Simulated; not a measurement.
# C2H8GeO3: a spread of methods and bases

Aim: run C2H8GeO3 under a spread of inputs, and see what each costs and gives.

The runs use an electronic-structure code, Gaussian basis; the settings change from run to run.

## 1. The relaxed structure

The structure was relaxed beforehand with PBE0-D4 in a triple-zeta def2 set.

SMILES `C[CH2][Ge]([OH])([OH])[OH]`, 14 atoms, charge 0, spin multiplicity 1.

Atoms are counted from 1 here; the program's logs count them from 0.

Bond lengths: C1–C2 1.524 Å, C1–H7 1.093 Å, C1–H8 1.092 Å, C1–H9 1.092 Å, C2–Ge3 1.930 Å, C2–H10 1.093 Å, C2–H11 1.093 Å, Ge3–O4 1.775 Å, Ge3–O5 1.776 Å, Ge3–O6 1.774 Å, O4–H12 0.961 Å, O5–H13 0.960 Å, O6–H14 0.961 Å. Angles: C2–C1–H7 110.9°, C2–C1–H8 111.3°, C2–C1–H9 111.4°, H7–C1–H8 107.6°, H7–C1–H9 107.8°, H8–C1–H9 107.7°, C1–C2–Ge3 112.8°, C1–C2–H10 111.5°, C1–C2–H11 111.5°, Ge3–C2–H10 107.0°, Ge3–C2–H11 106.9°, H10–C2–H11 106.9°, C2–Ge3–O4 111.2°, C2–Ge3–O5 111.4°, C2–Ge3–O6 112.0°, O4–Ge3–O5 106.9°, O4–Ge3–O6 107.8°, O5–Ge3–O6 107.4° and more.

As a file:

```
C     0.9013   -1.1345    1.3738
C     0.6773   -0.9879   -0.1262
Ge   -0.4244    0.5336   -0.5713
O    -2.0873    0.3133    0.0086
O     0.1909    2.0210    0.1786
O    -0.4938    0.8128   -2.3219
H     1.5352   -1.9975    1.5907
H    -0.0430   -1.2759    1.9042
H     1.3874   -0.2504    1.7916
H     0.1869   -1.8702   -0.5455
H     1.6218   -0.8644   -0.6623
H    -2.3814    1.0768    0.5118
H     0.3186    2.7105   -0.4777
H    -1.4023    0.8835   -2.6256
```

## 2. HF/def2-mTZVP

Set apart from the defaults: density fitting with def2-universal-jkfit, a point charge of -1.00 e beside it, high accuracy.

Input file in.yaml:

```yaml
crystal:
  periodic: [false, false, false]
  atoms:
    - {symbol: C, position_ang: [0.901279, -1.134470, 1.373763]}
    - {symbol: C, position_ang: [0.677275, -0.987860, -0.126183]}
    - {symbol: Ge, position_ang: [-0.424390, 0.533609, -0.571335]}
    - {symbol: O, position_ang: [-2.087304, 0.313258, 0.008629]}
    - {symbol: O, position_ang: [0.190925, 2.020955, 0.178613]}
    - {symbol: O, position_ang: [-0.493786, 0.812773, -2.321873]}
    - {symbol: H, position_ang: [1.535182, -1.997491, 1.590740]}
    - {symbol: H, position_ang: [-0.042951, -1.275868, 1.904169]}
    - {symbol: H, position_ang: [1.387366, -0.250360, 1.791581]}
    - {symbol: H, position_ang: [0.186893, -1.870218, -0.545511]}
    - {symbol: H, position_ang: [1.621831, -0.864382, -0.662278]}
    - {symbol: H, position_ang: [-2.381432, 1.076849, 0.511795]}
    - {symbol: H, position_ang: [0.318626, 2.710532, -0.477685]}
    - {symbol: H, position_ang: [-1.402313, 0.883471, -2.625624]}
basis:
  gaussian: {orbitals: def2-mTZVP, fitting: {mean_field: def2-universal-jkfit}, point_charges: [{charge: -1.00, position_ang: [5.744, -0.221, -0.188]}]}
hamiltonian: {xc: {name: HF}}
accuracy: high
```

The run is started by

```console
$ dft run in.yaml --threads 4 --pin off --events-out ev --progress --plain --max-ram 11315MiB
```

Output:

```text
Functional definition: HF
  name "HF"
  cite "Fock, Z. Phys. 61, 126 (1930) doi:10.1007/BF01340294"
  parent pbe
  exchange = exact_x
  correlation = 0
791 factors; integrals over basis functions are off by at most 8.8e-1 eV
mean field evaluation 1: about -64771.3205 eV, gradient 6.1e1 eV
mean field evaluation 2: about -64775.8817 eV, gradient 3.8e1 eV
mean field evaluation 4: about -64778.0581 eV, gradient 1.6e0 eV
mean field evaluation 8: about -64778.0640 eV, gradient 2.6e-8 eV
mean field -64778.06395492 eV, -2380.5499421946 hartree, gradient 2.6e-8 eV, S^2 0.000000; 0 other end points of the search recorded, 0 dependent functions left out
reference -64778.06395492 eV, -2380.5499421946 hartree; 38, 38 occupied and 132, 132 virtual orbitals, 791 factors
Total energy: -64778.06395492 eV, -2380.5499421946 hartree
```

Wall time 1.1 s (4 threads of Arm Neoverse V2, shared host).

## 3. wB97M-V/aug-cc-pVDZ

Set apart from the defaults: the search for lower states set to off.

in.yaml: that of step 2 with these lines changed.

```diff
@@ -18,4 +18,5 @@
 basis:
-  gaussian: {orbitals: def2-mTZVP, fitting: {mean_field: def2-universal-jkfit}, point_charges: [{charge: -1.00, position_ang: [5.744, -0.221, -0.188]}]}
-hamiltonian: {xc: {name: HF}}
-accuracy: high
+  gaussian: {orbitals: aug-cc-pVDZ}
+hamiltonian: {xc: {name: wB97M-V}}
+scf: {lower_state_search: off}
+output: {forces: true}
```

The command is unchanged.

Output:

```text
Functional definition: wB97M-V
  name "wB97M-V"
  cite "Mardirossian & Head-Gordon, J. Chem. Phys. 144, 214110 (2016) doi:10.1063/1.4952647"
  cite "Becke, J. Chem. Phys. 107, 8554 (1997) doi:10.1063/1.475007"
  cite "Vydrov & Van Voorhis, J. Chem. Phys. 133, 244103 (2010) doi:10.1063/1.3521275"
  # Of w^i u^j: cxij and so on, Table III.
  parameter omega = 0.3/bohr
  parameter cx = 0.15
  parameter cx01 = 1.007
  parameter cx10 = 0.259
  parameter css00 = 0.443
  parameter css04 = -1.437
  parameter css10 = -4.535
  parameter css20 = -3.390
  parameter css43 = 4.278
  parameter cos00 = 1.000
  parameter cos10 = 1.358
  parameter cos20 = 2.924
  parameter cos21 = -8.812
  parameter cos60 = -1.390
  parameter cos61 = 9.142
  parameter b = 6.0
  parameter c = 0.01
  gx(w, u) = 1 - cx + cx01*u + cx10*w
  gss(w, u) = css00 + css04*u^4 + css10*w + css20*w^2 + css43*w^4*u^3
  gos(w, u) = cos00 + cos10*w + (cos20 + cos21*u)*w^2 + (cos60 + cos61*u)*w^6
  exchange = spin_sum(e_x_unif_sr(omega)*gx(b97_w, b97_u_x)) + cx*exact_x_sr(omega) + exact_x_lr(omega)
  correlation = spin_sum(e_c_pw_mod_same_spin*gss(b97_w, b97_u_same))
      + integral(e_c_pw_mod_opposite_spin*gos(b97_w_opposite, b97_u_opposite)) + vv10(b, c)
these checks for a lower state are left out or cut short: stability, starts, cluster_reference, orbital_swaps, neighbouring_geometries, increment
1967 factors; their error is unknown
810 factors; integrals over basis functions are off by at most 6.6e-6 eV
mean field evaluation 1: about -64847.7030 eV, gradient 8.3e1 eV
mean field evaluation 2: about -64847.9855 eV, gradient 8.5e1 eV
mean field evaluation 4: about -64860.5273 eV, gradient 2.3e0 eV
mean field evaluation 8: about -64860.5474 eV, gradient 1.2e-1 eV
mean field evaluation 16: about -64860.6621 eV, gradient 2.6e-4 eV
mean field -64860.66214841 eV, -2383.5853698182 hartree, gradient 4.7e-6 eV, S^2 0.000000; 0 other end points of the search recorded, 0 dependent functions left out
the calculation of the forces begins
reference -64860.66224112 eV, -2383.5853732251 hartree; 38, 38 occupied and 185, 185 virtual orbitals, 1967 factors
Total energy: -64860.66224112 eV, -2383.5853732251 hartree
Atom 0 at     0.901279    -1.134470     1.373763 Å, force     0.005247     0.002492     0.058491 eV/Å
Atom 1 at     0.677275    -0.987860    -0.126183 Å, force    -0.135728     0.179559    -0.116651 eV/Å
Atom 2 at    -0.424390     0.533609    -0.571335 Å, force     0.390361    -0.549391     0.155471 eV/Å
Atom 3 at    -2.087304     0.313258     0.008629 Å, force    -0.363917    -0.154397     0.067389 eV/Å
Atom 4 at     0.190925     2.020955     0.178613 Å, force     0.124887     0.271022     0.280682 eV/Å
Atom 5 at    -0.493786     0.812773    -2.321873 Å, force     0.107303     0.068639    -0.386025 eV/Å
Atom 6 at     1.535182    -1.997491     1.590740 Å, force     0.093293    -0.127903     0.024970 eV/Å
Atom 7 at    -0.042951    -1.275868     1.904169 Å, force    -0.155809    -0.025690     0.081441 eV/Å
Atom 8 at     1.387366    -0.250360     1.791581 Å, force     0.082580     0.143632     0.063864 eV/Å
Atom 9 at     0.186893    -1.870218    -0.545511 Å, force    -0.077982    -0.140029    -0.058873 eV/Å
Atom 10 at     1.621831    -0.864382    -0.662278 Å, force     0.150877     0.018923    -0.077837 eV/Å
Atom 11 at    -2.381432     1.076849     0.511795 Å, force    -0.091668     0.130648     0.096844 eV/Å
Atom 12 at     0.318626     2.710532    -0.477685 Å, force     0.028920     0.157099    -0.095447 eV/Å
Atom 13 at    -1.402313     0.883471    -2.625624 Å, force    -0.158364     0.025395    -0.094316 eV/Å
Dipole moment:    -0.009812     0.029164     0.003788 e Å
Checks for a lower state left out: stability, starts, cluster_reference, orbital_swaps, neighbouring_geometries, increment
```

Wall time 17 s (4 threads of Arm Neoverse V2, shared host); peak memory 1.1 GiB.

Largest force 0.692 eV/Å, dipole 0.15 D.

## 4. BCCD(T)/STO-3G

Set apart from the defaults: atoms shaken by 0.15 Å, relativity set to none.

Input file in.yaml:

```yaml
crystal:
  periodic: [false, false, false]
  atoms:
    - {symbol: C, position_ang: [0.902743, -1.115597, 1.428609]}
    - {symbol: C, position_ang: [0.616840, -1.070357, -0.025434]}
    - {symbol: Ge, position_ang: [-0.113920, 0.693780, -0.673173]}
    - {symbol: O, position_ang: [-2.338775, 0.361043, 0.068196]}
    - {symbol: O, position_ang: [0.497844, 2.099896, 0.047563]}
    - {symbol: O, position_ang: [-0.599265, 0.915299, -2.294026]}
    - {symbol: H, position_ang: [1.445190, -1.716398, 1.847377]}
    - {symbol: H, position_ang: [-0.245820, -1.575339, 1.948396]}
    - {symbol: H, position_ang: [1.916960, -0.066345, 1.844868]}
    - {symbol: H, position_ang: [0.137852, -1.783495, -0.833312]}
    - {symbol: H, position_ang: [1.669725, -1.029327, -0.815660]}
    - {symbol: H, position_ang: [-2.389003, 0.956113, 0.315223]}
    - {symbol: H, position_ang: [0.164416, 2.640297, -0.516327]}
    - {symbol: H, position_ang: [-1.548513, 0.904105, -2.453636]}
basis:
  gaussian: {orbitals: STO-3G}
hamiltonian: {xc: {name: HF}, pseudopotentials: {relativity: none}}
correlation: {method: bccd_t}
```

The command is unchanged.

Output:

```text
Functional definition: HF
  name "HF"
  cite "Fock, Z. Phys. 61, 126 (1930) doi:10.1007/BF01340294"
  parent pbe
  exchange = exact_x
  correlation = 0
654 factors; integrals over basis functions are off by at most 3.7e-5 eV
mean field evaluation 1: about -63996.7475 eV, gradient 3.6e1 eV
mean field evaluation 2: about -63996.9197 eV, gradient 3.6e1 eV
mean field evaluation 4: about -64002.7715 eV, gradient 2.5e0 eV
mean field evaluation 8: about -64002.8025 eV, gradient 1.4e-4 eV
mean field evaluation 16: about -64002.6157 eV, gradient 1.7e-1 eV
mean field -64002.80251466 eV, -2352.0596097562 hartree, gradient 2.7e-6 eV, S^2 0.000000; 0 other end points of the search recorded, 0 dependent functions left out; unrestricted orbitals would lower it
14 core orbitals not correlated: weight in the atoms' cores, before any rotation towards them, 1.000 or more for the frozen orbitals, at most 0.000 for the correlated occupied ones
reference -64002.80251466 eV, -2352.0596097562 hartree; 24, 24 occupied and 13, 13 virtual orbitals, 654 factors
second order -7.72085826 eV of doubles, -0.00000000 eV of singles
cycle   1  -9.10191730 eV  change    -1.4e0 eV  update   1.3e-1
cycle   2  -9.83508240 eV  change   -7.3e-1 eV  update   5.1e-2
cycle   3  -10.05387612 eV  change   -2.2e-1 eV  update   2.4e-2
cycle   4  -10.07083636 eV  change   -1.7e-2 eV  update   6.6e-3
cycle   5  -10.07301725 eV  change   -2.2e-3 eV  update   2.7e-3
cycle   6  -10.07347036 eV  change   -4.5e-4 eV  update   1.2e-3
cycle   7  -10.07335297 eV  change    1.2e-4 eV  update   4.7e-4
cycle   8  -10.07335597 eV  change   -3.0e-6 eV  update   2.4e-4
cycle   9  -10.07351376 eV  change   -1.6e-4 eV  update   1.3e-4
cycle  10  -10.07355125 eV  change   -3.7e-5 eV  update   8.2e-5
cycle  11  -10.07348332 eV  change    6.8e-5 eV  update   5.1e-5
cycle  12  -10.07348493 eV  change   -1.6e-6 eV  update   2.3e-5
perturbative correction -0.24816968 eV, -0.0091200675 hartree
Total energy: -64013.12416928 eV, -2352.4389235669 hartree
```

Wall time 0.8 s (4 threads of Arm Neoverse V2, shared host).

## 5. wPBEh/cc-pVDZ

Set apart from the defaults: charge -1, multiplicity 2, a point charge of 0.50 e beside it.

Input file in.yaml:

```yaml
crystal:
  periodic: [false, false, false]
  atoms:
    - {symbol: C, position_ang: [0.901279, -1.134470, 1.373763]}
    - {symbol: C, position_ang: [0.677275, -0.987860, -0.126183]}
    - {symbol: Ge, position_ang: [-0.424390, 0.533609, -0.571335]}
    - {symbol: O, position_ang: [-2.087304, 0.313258, 0.008629]}
    - {symbol: O, position_ang: [0.190925, 2.020955, 0.178613]}
    - {symbol: O, position_ang: [-0.493786, 0.812773, -2.321873]}
    - {symbol: H, position_ang: [1.535182, -1.997491, 1.590740]}
    - {symbol: H, position_ang: [-0.042951, -1.275868, 1.904169]}
    - {symbol: H, position_ang: [1.387366, -0.250360, 1.791581]}
    - {symbol: H, position_ang: [0.186893, -1.870218, -0.545511]}
    - {symbol: H, position_ang: [1.621831, -0.864382, -0.662278]}
    - {symbol: H, position_ang: [-2.381432, 1.076849, 0.511795]}
    - {symbol: H, position_ang: [0.318626, 2.710532, -0.477685]}
    - {symbol: H, position_ang: [-1.402313, 0.883471, -2.625624]}
basis:
  gaussian: {orbitals: cc-pVDZ, point_charges: [{charge: 0.50, position_ang: [4.157, -0.589, -0.789]}]}
total_charge: -1
magnetization: {spin_polarized: true, initial_magnetization: 1}
hamiltonian: {xc: {name: wPBEh}}
```

The command is unchanged.

Output:

```text
Functional definition: wPBEh
  name "wPBEh"
  cite "Heyd, Scuseria & Ernzerhof, J. Chem. Phys. 118, 8207 (2003) doi:10.1063/1.1564060"
  cite "Krukau, Vydrov, Izmaylov & Scuseria, J. Chem. Phys. 125, 224106 (2006) doi:10.1063/1.2404663"
  cite "Heyd & Scuseria, J. Chem. Phys. 120, 7274 (2004) doi:10.1063/1.1668634"
  cite "Ernzerhof & Perdew, J. Chem. Phys. 109, 3313 (1998) doi:10.1063/1.476928"
  cite "Perdew, Burke & Ernzerhof, Phys. Rev. Lett. 77, 3865 (1996) doi:10.1103/PhysRevLett.77.3865"
  parent pbe
  parameter a = 0.25
  parameter omega = 0.11/bohr
  exchange = wpbe_x - a*pbe_x_sr(omega) + a*exact_x_sr(omega)
  correlation = pbe_c
1317 factors; integrals over basis functions are off by at most 1.3e-3 eV
111 factors; integrals over basis functions are off by at most 2.7e-7 eV
mean field evaluation 1: about -64839.7517 eV, gradient 4.7e1 eV
mean field evaluation 2: about -64830.5761 eV, gradient 6.6e1 eV
mean field evaluation 4: about -64848.9165 eV, gradient 2.4e0 eV
mean field evaluation 8: about -64849.1756 eV, gradient 2.4e-1 eV
mean field evaluation 16: about -64849.1761 eV, gradient 1.5e-3 eV
mean field -64849.17611694 eV, -2383.1632659471 hartree, gradient 3.8e-5 eV, S^2 0.751589; 1 other end points of the search recorded, 0 dependent functions left out
reference -64849.17616219 eV, -2383.1632676102 hartree; 39, 38 occupied and 98, 99 virtual orbitals, 1317 factors
Total energy: -64849.17616219 eV, -2383.1632676102 hartree
```

Run time: 7.5 s. Hardware: 4 threads of Arm Neoverse V2, shared host; peak memory 0.61 GiB.

⟨S²⟩ 0.752.

## 6. RPBE/6-31G

Options: coordinates scaled by 1.12, high accuracy.

Input file in.yaml:

```yaml
crystal:
  periodic: [false, false, false]
  atoms:
    - {symbol: C, position_ang: [1.009433, -1.270607, 1.538614]}
    - {symbol: C, position_ang: [0.758548, -1.106403, -0.141325]}
    - {symbol: Ge, position_ang: [-0.475317, 0.597642, -0.639896]}
    - {symbol: O, position_ang: [-2.337780, 0.350849, 0.009664]}
    - {symbol: O, position_ang: [0.213836, 2.263470, 0.200047]}
    - {symbol: O, position_ang: [-0.553040, 0.910306, -2.600497]}
    - {symbol: H, position_ang: [1.719404, -2.237189, 1.781628]}
    - {symbol: H, position_ang: [-0.048106, -1.428972, 2.132669]}
    - {symbol: H, position_ang: [1.553849, -0.280403, 2.006571]}
    - {symbol: H, position_ang: [0.209320, -2.094644, -0.610973]}
    - {symbol: H, position_ang: [1.816450, -0.968108, -0.741751]}
    - {symbol: H, position_ang: [-2.667204, 1.206071, 0.573210]}
    - {symbol: H, position_ang: [0.356861, 3.035795, -0.535007]}
    - {symbol: H, position_ang: [-1.570591, 0.989487, -2.940699]}
basis:
  gaussian: {orbitals: 6-31G}
hamiltonian: {xc: {name: RPBE}}
accuracy: high
output: {forces: true}
```

Launched as before.

Output:

```text
Functional definition: RPBE
  name "RPBE"
  cite "Hammer, Hansen & Nørskov, Phys. Rev. B 59, 7413 (1999) doi:10.1103/PhysRevB.59.7413"
  cite "Perdew, Burke & Ernzerhof, Phys. Rev. Lett. 77, 3865 (1996) doi:10.1103/PhysRevLett.77.3865"
  parameter kappa = 0.804
  parameter beta = 0.06672455060314922
  exchange = rpbe_x(kappa = kappa, mu = beta*pi^2/3)
  correlation = pbe_c(beta = beta)
2104 factors; integrals over basis functions are off by at most 5.3e-9 eV
mean field evaluation 1: about -64830.8029 eV, gradient 9.6e1 eV
mean field evaluation 2: about -64741.5570 eV, gradient 2.1e2 eV
mean field evaluation 4: about -64847.5081 eV, gradient 2.3e1 eV
mean field evaluation 8: about -64848.8894 eV, gradient 3.7e-1 eV
mean field evaluation 16: about -64848.8581 eV, gradient 2.0e-3 eV
mean field -64848.85805828 eV, -2383.1515775069 hartree, gradient 6.0e-8 eV, S^2 0.000000; 0 other end points of the search recorded, 0 dependent functions left out
the calculation of the forces begins
reference -64848.85806257 eV, -2383.1515776649 hartree; 38, 38 occupied and 52, 52 virtual orbitals, 2104 factors
Total energy: -64848.85806257 eV, -2383.1515776649 hartree
Atom 0 at     1.009433    -1.270607     1.538614 Å, force    -0.043326     0.110609     0.390455 eV/Å
Atom 1 at     0.758548    -1.106403    -0.141325 Å, force     0.651986    -0.946898    -0.042352 eV/Å
Atom 2 at    -0.475317     0.597642    -0.639896 Å, force    -0.407964     0.578584    -0.015105 eV/Å
Atom 3 at    -2.337780     0.350849     0.009664 Å, force     0.986893     2.137789     0.664776 eV/Å
Atom 4 at     0.213836     2.263470     0.200047 Å, force    -0.303798     0.191852    -2.437637 eV/Å
Atom 5 at    -0.553040     0.910306    -2.600497 Å, force    -2.196444    -0.126425     1.034714 eV/Å
Atom 6 at     1.719404    -2.237189     1.781628 Å, force    -1.603377     2.160782    -0.736402 eV/Å
Atom 7 at    -0.048106    -1.428972     2.132669 Å, force     2.374394     0.372002    -1.499716 eV/Å
Atom 8 at     1.553849    -0.280403     2.006571 Å, force    -1.261258    -2.232527    -1.217963 eV/Å
Atom 9 at     0.209320    -2.094644    -0.610973 Å, force     1.137473     2.289044     1.139716 eV/Å
Atom 10 at     1.816450    -0.968108    -0.741751 Å, force    -2.401417    -0.191441     1.421813 eV/Å
Atom 11 at    -2.667204     1.206071     0.573210 Å, force     1.056172    -2.015806    -1.439342 eV/Å
Atom 12 at     0.356861     3.035795    -0.535007 Å, force    -0.436681    -2.082949     1.645251 eV/Å
Atom 13 at    -1.570591     0.989487    -2.940699 Å, force     2.447347    -0.244614     1.091792 eV/Å
Dipole moment:     0.027468    -0.012878     0.045713 e Å
```

Wall time 4.4 s (4 threads of Arm Neoverse V2, shared host).

Largest force 2.839 eV/Å, dipole 0.26 D.

## 7. PBE0-DH/def2-TZVPD

Input file in.yaml:

```yaml
crystal:
  periodic: [false, false, false]
  atoms:
    - {symbol: C, position_ang: [0.901279, -1.134470, 1.373763]}
    - {symbol: C, position_ang: [0.677275, -0.987860, -0.126183]}
    - {symbol: Ge, position_ang: [-0.424390, 0.533609, -0.571335]}
    - {symbol: O, position_ang: [-2.087304, 0.313258, 0.008629]}
    - {symbol: O, position_ang: [0.190925, 2.020955, 0.178613]}
    - {symbol: O, position_ang: [-0.493786, 0.812773, -2.321873]}
    - {symbol: H, position_ang: [1.535182, -1.997491, 1.590740]}
    - {symbol: H, position_ang: [-0.042951, -1.275868, 1.904169]}
    - {symbol: H, position_ang: [1.387366, -0.250360, 1.791581]}
    - {symbol: H, position_ang: [0.186893, -1.870218, -0.545511]}
    - {symbol: H, position_ang: [1.621831, -0.864382, -0.662278]}
    - {symbol: H, position_ang: [-2.381432, 1.076849, 0.511795]}
    - {symbol: H, position_ang: [0.318626, 2.710532, -0.477685]}
    - {symbol: H, position_ang: [-1.402313, 0.883471, -2.625624]}
basis:
  gaussian: {orbitals: def2-TZVPD}
hamiltonian: {xc: {name: PBE0-DH}}
output: {forces: true}
```

The command is unchanged.

Output:

```text
Functional definition: PBE0-DH
  name "PBE0-DH"
  cite "Brémond & Adamo, J. Chem. Phys. 135, 024106 (2011) doi:10.1063/1.3604569"
  cite "Perdew, Burke & Ernzerhof, Phys. Rev. Lett. 77, 3865 (1996) doi:10.1103/PhysRevLett.77.3865"
  parameter a = 1/2
  parameter c = 1/8
  exchange = (1 - a)*pbe_x + a*exact_x
  correlation = (1 - c)*pbe_c + c*(mp2_os + mp2_ss)
2161 factors; integrals over basis functions are off by at most 1.1e-3 eV
mean field evaluation 1: about -64833.9605 eV, gradient 8.3e1 eV
mean field evaluation 2: about -64834.2164 eV, gradient 8.3e1 eV
mean field evaluation 4: about -64845.7523 eV, gradient 7.3e0 eV
mean field evaluation 8: about -64845.8497 eV, gradient 4.8e-1 eV
mean field evaluation 16: about -64845.8501 eV, gradient 2.2e-4 eV
mean field -64845.85011535 eV, -2383.0410376431 hartree, gradient 5.7e-6 eV, S^2 0.000000; 0 other end points of the search recorded, 0 dependent functions left out
14 core orbitals not correlated: weight in the atoms' cores, before any rotation towards them, 1.000 or more for the frozen orbitals, at most 0.000 for the correlated occupied ones
reference -64845.85014956 eV, -2383.0410389004 hartree; 24, 24 occupied and 282, 282 virtual orbitals, 2161 factors
second order -43.79932462 eV of doubles, -0.00000000 eV of singles
the calculation of the forces begins
Total energy: -64851.32506514 eV, -2383.2422383368 hartree
Atom 0 at     0.901279    -1.134470     1.373763 Å, force     0.004864    -0.004049     0.031923 eV/Å
Atom 1 at     0.677275    -0.987860    -0.126183 Å, force    -0.033671     0.043436    -0.046226 eV/Å
Atom 2 at    -0.424390     0.533609    -0.571335 Å, force    -0.049536     0.064088    -0.000847 eV/Å
Atom 3 at    -2.087304     0.313258     0.008629 Å, force     0.200159     0.199313     0.007307 eV/Å
Atom 4 at     0.190925     2.020955     0.178613 Å, force    -0.074484    -0.087818    -0.255783 eV/Å
Atom 5 at    -0.493786     0.812773    -2.321873 Å, force    -0.180458    -0.025996     0.214985 eV/Å
Atom 6 at     1.535182    -1.997491     1.590740 Å, force    -0.067540     0.092263    -0.028837 eV/Å
Atom 7 at    -0.042951    -1.275868     1.904169 Å, force     0.096098     0.012356    -0.058660 eV/Å
Atom 8 at     1.387366    -0.250360     1.791581 Å, force    -0.048096    -0.091453    -0.047367 eV/Å
Atom 9 at     0.186893    -1.870218    -0.545511 Å, force     0.049291     0.081981     0.047243 eV/Å
Atom 10 at     1.621831    -0.864382    -0.662278 Å, force    -0.086981    -0.014950     0.058687 eV/Å
Atom 11 at    -2.381432     1.076849     0.511795 Å, force     0.036943    -0.148098    -0.094440 eV/Å
Atom 12 at     0.318626     2.710532    -0.477685 Å, force    -0.020856    -0.113323     0.133800 eV/Å
Atom 13 at    -1.402313     0.883471    -2.625624 Å, force     0.174265    -0.007751     0.038215 eV/Å
Dipole moment:    -0.014329     0.035488     0.001386 e Å
```

Wall time 46 s (4 threads of Arm Neoverse V2, shared host); peak memory 1.5 GiB.

Largest force 0.283 eV/Å, dipole 0.18 D.

(Part 1 of 2 ends here.)
